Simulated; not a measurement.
**Hf2N: how settings move the results**

The task, for Hf2N: see how the k-point mesh shifted by half a step moves the results.

Computed with an electronic-structure code (DFT PBEsol, scalar-relativistic, plane waves, PAW, unless a step's input says otherwise).

3 further runs of the same task are left out: 2 for a known fault of the program, 1 set aside as unsound or not needed. Runs told in other sessions of the task aren't counted.

## Step 1: The starting structure

The structure is tetragonal, space group P4_2/mnm (No. 136). Conventional cell: a = 5.313 Å, b = 5.313 Å, c = 3.242 Å, α = 90.00°, β = 90.00°, γ = 90.00°. Around Hf (site symmetry m2m) lie 3 N at 2.22 to 2.23 Å. N (site symmetry mmm) has 6 Hf at 2.22 to 2.23 Å in its first shell of neighbours.

Structure file:

```
Hf N
1.0
     5.31312    0.00000    0.00000
     0.00000    5.31312    0.00000
     0.00000    0.00000    3.24210
Hf N
4 2
Direct
  0.29554 0.29554 0.00000
  0.70446 0.70446 0.00000
  0.79554 0.20446 0.50000
  0.20446 0.79554 0.50000
  0.00000 0.00000 0.00000
  0.50000 0.50000 0.50000
```

Source of the structure: the Materials Project (structure only). It is taken as it stands there.

## Step 2: The base input

File input.yaml:

```yaml
crystal:
  lattice:
    - [5.31312402, 0.0, 0.0]
    - [0.0, 5.31312402, 0.0]
    - [0.0, 0.0, 3.24209839]
  atoms:
    - { symbol: Hf, position: [0.29553637, 0.29553637, 0.0] }
    - { symbol: Hf, position: [0.70446363, 0.70446363, 0.0] }
    - { symbol: Hf, position: [0.79553637, 0.20446363, 0.5] }
    - { symbol: Hf, position: [0.20446363, 0.79553637, 0.5] }
    - { symbol: "N", position: [0.0, 0.0, 0.0] }
    - { symbol: "N", position: [0.5, 0.5, 0.5] }
basis:
  ecutwfc: 420
kpoints:
  mp_grid: { grid: [8, 8, 12] }
hamiltonian:
  xc: pbesol
scf:
  occupations: { method: gaussian, width: 0.1 }
output:
  forces: true
  stress: true
  eigenvalues: true
  populations: true
```


## Step 3: K-point mesh shifted by half a step set to 4×4×8

input.yaml: that of step 2 with these lines changed.

```diff
@@ -15,3 +15,3 @@
 kpoints:
-  mp_grid: { grid: [8, 8, 12] }
+  mp_grid: { grid: [4, 4, 8], shift: [0.5, 0.5, 0.5] }
 hamiltonian:
@@ -24,2 +24 @@
   eigenvalues: true
-  populations: true
```

Command:

```
$ dft run input.yaml --threads 1 --pin off --max-ram 2560MiB --backend cpu --events-out ev --progress --plain --runs-dir out
```

Output, shortened:

```text
Warning: RAYON_NUM_THREADS=1 ignored (pool sized by the plan → 1); use --threads N
[...]
Pseudopotentials: kind: paw
Pseudopotential: Hf, paw, valence charge 26, recommended cutoff 420 eV (normal), Hf.paw
Pseudopotential: N, paw, valence charge 5, recommended cutoff 420 eV (normal), N.paw
Functional definition: PBEsol
[...]
Crystal: 6 atoms, lattice volume = 91.522 Å³
Basis set: ecut = 420 eV, 1811 PW (Γ), exchange–correlation on 72×72×48 points (8 copies of the dense FFT grid, shifted against one another)
Bands: 69, of which v1, the nominal top of the filled ones, is band 57 counted from 1 (56 counted from 0)
Symmetry: 16 space group operations
Space group: P42/mnm (ITA 136), of the structure as read, at distance tolerance 4.5e-5 Å
k-points: 12 of 128
[...]
SCF iter   1: F=—  HF=-63157.125878 eV  |F-HF|=—  |Δ(HF+E_count)|=         —  Δρ=6.59e-3  dr2=1.88e-2  ethr=1.77e-3  ⟨swp⟩=4.5  Hψ=2412  notcnv=0  defer=15
[...]
SCF iter   7: F=-63157.124151 eV  HF=-63157.124151 eV  |F-HF|=1.73e-8  |Δ(HF+E_count)|=   1.88e-7  Δρ=7.01e-6  dr2=3.82e-8  ethr=8.77e-11  ⟨swp⟩=8.3  Hψ=3901  notcnv=0
[...]
SCF converged after 7 iterations
Free energy (F): -63157.124151 eV
[...]
E sigma→0 (E₀):  -63157.122247 eV
Entropy (-TS):   -0.003807 eV (-0.634 meV/atom)
Fermi energy:    20.903909 eV
[...]
--- Forces (eV/Å), atoms counted from 1 ---
  atom   1  Hf     0.00591048     0.00591048    -0.00000000
  atom   2  Hf    -0.00591048    -0.00591048     0.00000000
  atom   3  Hf     0.00591048    -0.00591048     0.00000000
  atom   4  Hf    -0.00591048     0.00591048    -0.00000000
  atom   5  N      0.00000000     0.00000000     0.00000000
  atom   6  N     -0.00000000     0.00000000    -0.00000000
[...]
--- Stress (GPa, compression-positive) ---
       -2.064658      -0.000000       0.000000
       -0.000000      -2.064658      -0.000000
        0.000000      -0.000000      -2.783636
  P = ⅓ Tr σ = -2.3043 GPa (-23.043 kbar)
--- Band table (eV; the first three rows and the last of 12) ---
[...]
```

Run time: 2.4 s. Hardware: 1 thread of Intel Xeon 6975P-C (Granite Rapids), shared host; peak memory 0.42 GiB.

This run gives -10526.1870 eV/atom at zero smearing, pressure -2.30 GPa, largest force 0.008 eV/Å and no gap on the mesh.

## Step 4: K-point mesh shifted by half a step set to 6×6×8

input.yaml: that of step 3 with these lines changed.

```diff
@@ -15,3 +15,3 @@
 kpoints:
-  mp_grid: { grid: [4, 4, 8], shift: [0.5, 0.5, 0.5] }
+  mp_grid: { grid: [6, 6, 8], shift: [0.5, 0.5, 0.5] }
 hamiltonian:
```

Command:

```
$ dft run input.yaml --threads 1 --pin off --max-ram 2560MiB --backend cpu --events-out ev --progress --plain --runs-dir out
```

Output, shortened:

```text
Warning: RAYON_NUM_THREADS=1 ignored (pool sized by the plan → 1); use --threads N
[...]
[... 4 set-up lines as earlier in the session ...]
[...]
Crystal: 6 atoms, lattice volume = 91.522 Å³
Basis set: ecut = 420 eV, 1811 PW (Γ), exchange–correlation on 72×72×48 points (8 copies of the dense FFT grid, shifted against one another)
Bands: 69, of which v1, the nominal top of the filled ones, is band 57 counted from 1 (56 counted from 0)
[... 2 set-up lines as earlier in the session ...]
k-points: 24 of 288
[...]
SCF iter   1: F=—  HF=-63157.106272 eV  |F-HF|=—  |Δ(HF+E_count)|=         —  Δρ=6.49e-3  dr2=1.86e-2  ethr=1.77e-3  ⟨swp⟩=4.6  Hψ=4814  notcnv=0  defer=31
[...]
SCF iter   8: F=-63157.104468 eV  HF=-63157.104468 eV  |F-HF|=1.33e-8  |Δ(HF+E_count)|=   4.92e-8  Δρ=3.51e-6  dr2=1.69e-8  ethr=8.77e-11  ⟨swp⟩=9.5  Hψ=7185  notcnv=0
[...]
SCF converged after 8 iterations
Free energy (F): -63157.104468 eV
[...]
E sigma→0 (E₀):  -63157.099244 eV
Entropy (-TS):   -0.010448 eV (-1.741 meV/atom)
Fermi energy:    20.911556 eV
[...]
--- Forces (eV/Å), atoms counted from 1 ---
  atom   1  Hf    -0.01024201    -0.01024201    -0.00000000
  atom   2  Hf     0.01024201     0.01024201     0.00000000
  atom   3  Hf    -0.01024201     0.01024201     0.00000000
  atom   4  Hf     0.01024201    -0.01024201    -0.00000000
  atom   5  N      0.00000000     0.00000000     0.00000000
  atom   6  N     -0.00000000     0.00000000    -0.00000000
[...]
--- Stress (GPa, compression-positive) ---
       -1.942030      -0.000000       0.000000
       -0.000000      -1.942030      -0.000000
        0.000000      -0.000000      -2.983803
  P = ⅓ Tr σ = -2.2893 GPa (-22.893 kbar)
--- Band table (eV; the first three rows and the last of 24) ---
[...]
```

It took 4.3 s on 1 thread of Intel Xeon 6975P-C (Granite Rapids), shared host; peak memory 0.46 GiB.

Result: -10526.1832 eV/atom at zero smearing, pressure -2.29 GPa, largest force 0.014 eV/Å and no gap on the mesh.

## Step 5: K-point mesh shifted by half a step set to 6×6×10

input.yaml: that of step 4 with these lines changed.

```diff
@@ -15,3 +15,3 @@
 kpoints:
-  mp_grid: { grid: [6, 6, 8], shift: [0.5, 0.5, 0.5] }
+  mp_grid: { grid: [6, 6, 10], shift: [0.5, 0.5, 0.5] }
 hamiltonian:
```

Command:

```
$ dft run input.yaml --threads 1 --pin off --max-ram 2560MiB --backend cpu --events-out ev --progress --plain --runs-dir out
```

Output, shortened:

```text
Warning: RAYON_NUM_THREADS=1 ignored (pool sized by the plan → 1); use --threads N
[...]
[... 4 set-up lines as earlier in the session ...]
[...]
Crystal: 6 atoms, lattice volume = 91.522 Å³
Basis set: ecut = 420 eV, 1811 PW (Γ), exchange–correlation on 72×72×48 points (8 copies of the dense FFT grid, shifted against one another)
Bands: 69, of which v1, the nominal top of the filled ones, is band 57 counted from 1 (56 counted from 0)
[... 2 set-up lines as earlier in the session ...]
k-points: 30 of 360
[...]
SCF iter   1: F=—  HF=-63157.088819 eV  |F-HF|=—  |Δ(HF+E_count)|=         —  Δρ=6.45e-3  dr2=1.84e-2  ethr=1.77e-3  ⟨swp⟩=4.6  Hψ=6020  notcnv=0  defer=39
[...]
SCF iter   7: F=-63157.087063 eV  HF=-63157.087063 eV  |F-HF|=6.93e-8  |Δ(HF+E_count)|=   1.46e-7  Δρ=9.05e-6  dr2=9.45e-8  ethr=8.77e-11  ⟨swp⟩=9.5  Hψ=10284  notcnv=0
[...]
SCF converged after 7 iterations
Free energy (F): -63157.087063 eV
[...]
E sigma→0 (E₀):  -63157.080788 eV
Entropy (-TS):   -0.012551 eV (-2.092 meV/atom)
Fermi energy:    20.922906 eV
[...]
--- Forces (eV/Å), atoms counted from 1 ---
  atom   1  Hf    -0.00596311    -0.00596311    -0.00000000
  atom   2  Hf     0.00596311     0.00596311     0.00000000
  atom   3  Hf    -0.00596311     0.00596311     0.00000000
  atom   4  Hf     0.00596311    -0.00596311    -0.00000000
  atom   5  N      0.00000000     0.00000000     0.00000000
  atom   6  N     -0.00000000     0.00000000    -0.00000000
[...]
--- Stress (GPa, compression-positive) ---
       -2.180136      -0.000000       0.000000
       -0.000000      -2.180136      -0.000000
        0.000000      -0.000000      -2.561882
  P = ⅓ Tr σ = -2.3074 GPa (-23.074 kbar)
--- Band table (eV; the first three rows and the last of 30) ---
[...]
```

It took 5.1 s on 1 thread of Intel Xeon 6975P-C (Granite Rapids), shared host; peak memory 0.48 GiB.

This run gives -10526.1801 eV/atom at zero smearing, pressure -2.31 GPa, largest force 0.008 eV/Å and no gap on the mesh.

## Step 6: What the k-point mesh shifted by half a step changes

ΔE: energy per atom at zero smearing, less that of the base run (8×8×12 mesh through Γ, Gaussian smearing of 0.1 eV). Pressure is positive in compression.

```
shifted mesh  ΔE (meV/atom)  pressure (GPa)  largest change of a force component (eV/Å)  irreducible points  SCF cycles  CPU time
       4×4×8          -6.18           -2.30                                       0.003                  12           7     2.4 s
       6×6×8          -2.35           -2.29                                       0.013                  24           8     4.3 s
      6×6×10           0.73           -2.31                                       0.009                  30           7     5.1 s
```

The times were taken beside other jobs on the same host; read them as orders of magnitude.

## Step 7: Results

| quantity | value |
| --- | --- |
| largest energy shift, k-point mesh shifted by half a step | -6.18 meV/atom at 4×4×8 |

**Reading.** The densest shifted mesh lands 0.73 meV/atom from the base run. Spin-orbit coupling is left out for Hf.
